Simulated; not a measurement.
# HfB2: stress in a strained cell, part 2 of 2

Aim: deform HfB2 (zz strain of +1 %) and compute stress, forces and field gradients with LAPW, PAW and all-electron datasets made for the crystal.

DFT PBE; a database cell (COD). «Crystal datasets» are all-electron PAW datasets made for this crystal.

### Step 5. Datasets made for this crystal

The input, input.yaml:

```yaml
crystal:
  lattice:
    - [3.1400001005, 0.0, 0.0]
    - [-1.5700000503, 2.7193198549, 0.0]
    - [0.0, 0.0, 3.5148]
  atoms:
    - { symbol: Hf, position: [0.0, 0.0, 0.0] }
    - { symbol: B, position: [0.3333333333, 0.6666666667, 0.5] }
    - { symbol: B, position: [0.6666666667, 0.3333333333, 0.5] }
kpoints:
  mp_grid: { grid: [13, 13, 11] }
scf:
  occupations: { method: fermi_dirac, width: 0.05 }
hamiltonian:
  xc: pbe
  pseudopotentials: { kind: all_electron, datasets: crystal }
output:
  forces: true
  stress: true
  eigenvalues: true
  efg: { contact_densities: true }
```

Launch:

```console
$ dft run input.yaml --threads 1 --pin off --max-ram 6144MiB --backend cpu --events-out ev --progress --plain --runs-dir out
```

What it wrote:

```text
hamiltonian.pseudopotentials.datasets: crystal makes datasets for this crystal and solves the spheres of its atoms anew in each pass: cutoff 400.0 eV, the density's 1600.0 eV; for an error of 0.50 meV an atom under PBE, 1.5 meV for the cell; an energy difference from a run of another recipe may be off by several times the error for the cell, under r2SCAN by more, where some 0.1 meV an atom stays at smaller errors; B in spheres of 0.905 Å, 3 of its electrons in bands; Hf in spheres of 1.376 Å, 26 of its electrons in bands
Hf: output.efg is read without spin–orbit coupling, which moves field gradients at and beside such atoms by some per cent and up to a factor of two; PAW files take it under magnetization.noncollinear and magnetization.spin_orbit
Engine: dft
Pseudopotentials: kind: all_electron
Pseudopotential: Hf, paw, valence charge 26, recommended cutoff 400 eV (normal), Koelling and Harmon's equation, gaussian nucleus
Pseudopotential: B, paw, valence charge 3, recommended cutoff 400 eV (normal), Koelling and Harmon's equation, gaussian nucleus
Functional definition: PBE
  parameter kappa = 0.804
  parameter beta = 0.06672455060314922
  exchange = pbe_x(kappa = kappa, mu = beta*pi^2/3)
  correlation = pbe_c(beta = beta)
Crystal: 3 atoms, lattice volume = 30.012 Å³
Basis set: ecut = 400 eV, 563 PW (Γ), exchange–correlation on 48×48×48 points (8 copies of the dense FFT grid, shifted against one another)
Bands: 20, of which v1, the nominal top of the filled ones, is band 16 counted from 1 (15 counted from 0)
Symmetry: 24 space group operations
Space group: P6/mmm (ITA 191), of the structure as read, at distance tolerance 3.1e-5 Å
k-points: 126 of 1859
Non-local potential: Hf, projectors of the file, l = 0: 2, l = 1: 2, l = 2: 1, l = 3: 2
Non-local potential: B, projectors of the file, l = 0: 1, l = 1: 1
PAW form: soft (Blöchl's): semilocal exchange-correlation on the pseudo side does not see the compensation charge
PAW one-centre angular grid: Hf, 590 points (default); XC on its mesh's 1825 points in the sphere
PAW one-centre angular grid: B, 110 points (default); XC on its mesh's 1943 points in the sphere
Initial density: superposition of atomic densities (neutral atoms: chi_scale 0, normalization atom)
Initial wavefunctions: pseudopotential atomic-orbital guess
Functional: x = pbe(κ = 0.804, μ = 0.2195149727645171), c = pbe(β = 0.06672455060314922)
iter 1 solved again at ethr=1.36e-2 eV; its pass at ethr=1.00e-1 eV (dr2=4.36e0 eV) is discarded
SCF iter   1: F=—  HF=-411606.741721 eV  |F-HF|=—  |Δ(HF+E_count)|=         —  Δρ=8.49e-2  dr2=4.21e0  ethr=1.36e-2  ⟨swp⟩=2.0  Hψ=12814  notcnv=0
preconditioner: auto → none  [metal: Δε(μ)=0.080 eV  Ē_g=16.677 eV  σ=0.050 eV  W_gap=0.37  n_scr=8 (ndim 8)  ℏωp=37.1 eV  f_vac=0.000  D(μ)=0.42/eV (n_scr^D=0)  sad-step TF]
SCF iter   2: F=—  HF=-411606.082684 eV  |F-HF|=—  |Δ(HF+E_count)|=   6.59e-1  Δρ=5.00e-2  dr2=1.48e0  ethr=1.32e-2  ⟨swp⟩=3.1  Hψ=5374  notcnv=0  defer=5
SCF iter   3: F=—  HF=-411605.762958 eV  |F-HF|=—  |Δ(HF+E_count)|=   3.20e-1  Δρ=2.06e-2  dr2=2.64e-1  ethr=4.63e-3  ⟨swp⟩=4.3  Hψ=6548  notcnv=0  defer=10
iter 4 solved again at ethr=6.69e-5 eV; its pass at ethr=8.25e-4 eV (dr2=2.14e-2 eV) is discarded
SCF iter   4: F=—  HF=-411605.639961 eV  |F-HF|=—  |Δ(HF+E_count)|=   1.23e-1  Δρ=7.67e-3  dr2=2.10e-2  ethr=6.69e-5  ⟨swp⟩=2.1  Hψ=11836  notcnv=0  defer=4
SCF iter   5: F=—  HF=-411605.649693 eV  |F-HF|=—  |Δ(HF+E_count)|=   9.73e-3  Δρ=2.21e-3  dr2=2.21e-3  ethr=6.55e-5  ⟨swp⟩=3.2  Hψ=6041  notcnv=0  defer=4
SCF iter   6: F=—  HF=-411605.648398 eV  |F-HF|=—  |Δ(HF+E_count)|=   1.30e-3  Δρ=1.14e-3  dr2=8.46e-4  ethr=6.89e-6  ⟨swp⟩=3.2  Hψ=7003  notcnv=0  defer=1
SCF iter   7: F=—  HF=-411605.648204 eV  |F-HF|=—  |Δ(HF+E_count)|=   1.94e-4  Δρ=9.11e-5  dr2=3.47e-6  ethr=2.64e-6  ⟨swp⟩=3.0  Hψ=6427  notcnv=0
SCF iter   8: F=—  HF=-411605.648155 eV  |F-HF|=—  |Δ(HF+E_count)|=   4.87e-5  Δρ=5.95e-5  dr2=1.80e-6  ethr=1.08e-8  ⟨swp⟩=3.8  Hψ=5821  notcnv=0
SCF iter   9: F=-411605.648155 eV  HF=-411605.648155 eV  |F-HF|=5.18e-9  |Δ(HF+E_count)|=   5.16e-8  Δρ=3.20e-6  dr2=5.62e-9  ethr=5.63e-9  ⟨swp⟩=3.0  Hψ=5185  notcnv=0  defer=1
SCF 1 converged in 9 iterations: F = -411605.648154 eV  dr2 = 5.62e-9
  Residual-converged pass: ⟨swp⟩=3.8  Hψ=5864  notcnv=0  max |occ|·‖R‖ = 6.4e-6 eV (tolerance 6.5e-6 eV)  dr2=7.05e-9  dr2_onsite=5.46e-9  max |Δocc| = 1.5e-9
SCF converged after 9 iterations
Free energy (F): -411605.648154 eV
Harris-Foulkes:  -411605.648154 eV  (|F-HF|=5.18e-9)
Internal energy: -411605.646514 eV  (E = F + TS)
E sigma→0 (E₀):  -411605.647334 eV
Entropy (-TS):   -0.001640 eV (-0.547 meV/atom)
Past the cutoff: the bands carry plane waves up to 1.75 times it, of which those up to 1.5 times it add -0.000298 eV an atom, each by itself; the spheres take 0.000177 eV an atom off the energy for waves past 1.75 times it
By the cutoff:   a pressure is off by up to 0.007 GPa (1.2 times the spheres' own share and the shells' term, over an atom's volume, and 0.004 GPa: a bound that held against runs at twice the plane waves)
Past the cutoffs: a stress includes 0.0015 GPa for waves and charges beyond them, in addition to the slope of what the spheres take
In the spheres:  the bands' charges fall short by 7.6e-7 e at most (sound up to 1e-3)
Fermi energy:    20.768271 eV
--- Per-component energies (eV) ---
  The terms above E_closure are by the made datasets' own strengths, without shells solved beside the bands.
--- Forces (eV/Å), atoms counted from 1 ---
  atom   1  Hf    -0.00000000    -0.00000000     0.00000000
  atom   2  B      0.00000000    -0.00000000     0.00000000
  atom   3  B     -0.00000000     0.00000000     0.00000000
  max |Σ_I F_I| component: 1.85e-17 eV/Å
--- Stress (GPa, compression-positive) ---
        0.188123      -0.000000      -0.000000
       -0.000000       0.188123      -0.000000
       -0.000000      -0.000000      -2.916554
  P = ⅓ Tr σ = -0.8468 GPa (-8.468 kbar)
--- PAW observables at the nuclei: V_zz in 10²¹ V/m², potentials from the cell's mean, atoms counted from 1 ---
  atom   1  Hf V_zz =   +11.227070   η = 0.0000   by run symmetry: allowed
            electrostatic potential = -14184.059451 V   contact ρ = 7525143.362706 e/Å³
  atom   2  B  V_zz =    +0.122933   η = 0.0000   by run symmetry: allowed
            electrostatic potential = -336.001604 V   contact ρ = 485.982769 e/Å³
  atom   3  B  V_zz =    +0.122933   η = 0.0000   by run symmetry: allowed
            electrostatic potential = -336.001604 V   contact ρ = 485.982769 e/Å³
--- Band table (eV; the first three rows and the last of 126) ---
  k-point 0: bands = ["-41.1469", "-10.0087", "-9.5228", "-9.5228", "6.9914", "8.8800", "8.8970", "8.9130", "8.9130", "8.9147", "8.9147", "9.0053", "17.6520", "17.8595", "17.8667", "17.8667", "24.6553", "24.6553"]
  k-point 1: bands = ["-41.1464", "-10.0291", "-9.5214", "-9.5214", "7.1179", "8.8789", "8.8969", "8.9131", "8.9131", "8.9145", "8.9145", "9.0053", "16.5953", "17.9496", "17.9496", "18.8696", "23.7927", "23.7927"]
  k-point 2: bands = ["-41.1451", "-10.0832", "-9.5175", "-9.5175", "7.4816", "8.8765", "8.8969", "8.9090", "8.9090", "8.9187", "8.9187", "9.0053", "15.4114", "18.1936", "18.1936", "19.9443", "22.7665", "22.7665"]
  k-point 125: bands = ["-41.0871", "-10.0650", "-10.0634", "-9.9553", "8.8886", "8.8959", "8.9052", "8.9103", "8.9107", "8.9261", "8.9788", "11.2893", "12.0542", "15.1361", "17.4821", "17.5301", "24.9977", "26.1440"]
```

Wall time 24 s (1 thread of Intel Xeon Platinum 8375C at 2.90GHz (Ice Lake), shared host); peak memory 0.71 GiB.

Result: pressure -0.85 GPa; no gap; Vzz Hf1 11.23 (η = 0.00), B2 0.12 (η = 0.00) (10²¹ V/m²).

### Step 6. Stress and forces compared

Stress (GPa, compression positive):

| method | xx | yy | zz | yz | xz | xy |
| --- | --- | --- | --- | --- | --- | --- |
| LAPW | 0.19 | 0.19 | -2.92 | 0.00 | 0.00 | 0.00 |
| PAW | 0.14 | 0.14 | -3.06 | 0.00 | 0.00 | 0.00 |
| crystal datasets | 0.19 | 0.19 | -2.92 | 0.00 | 0.00 | 0.00 |

| method | pressure (GPa) | Vzz Hf1 (10²¹ V/m²) | Vzz B2 (10²¹ V/m²) | SCF cycles, all passes |
| --- | --- | --- | --- | --- |
| LAPW | -0.85 | – | – | 9 |
| PAW | -0.93 | 10.86 | 0.10 | 6 |
| crystal datasets | -0.85 | 11.23 | 0.12 | 9 |

### Step 7. What came out

The summary covers parts 1 to 2.

```
                                 quantity                                              value
                                 pressure  LAPW -0.85, PAW -0.93, crystal datasets -0.85 GPa
largest shear or deviatoric stress (LAPW)                                           2.07 GPa
```

What this shows: The largest part of the stress beyond the pressure is 2.07 GPa in size, in the zz component; the atoms are carried along and not relaxed. No run of the undeformed cell stands beside it, so the pressure holds what the given cell had before the change. PAW: stress within 0.14 GPa of LAPW. Crystal datasets: stress within 0.01 GPa of LAPW. Spin-orbit coupling is left out, though the cell holds Hf; in elements this heavy it can shift bands and gaps by tenths of an eV.
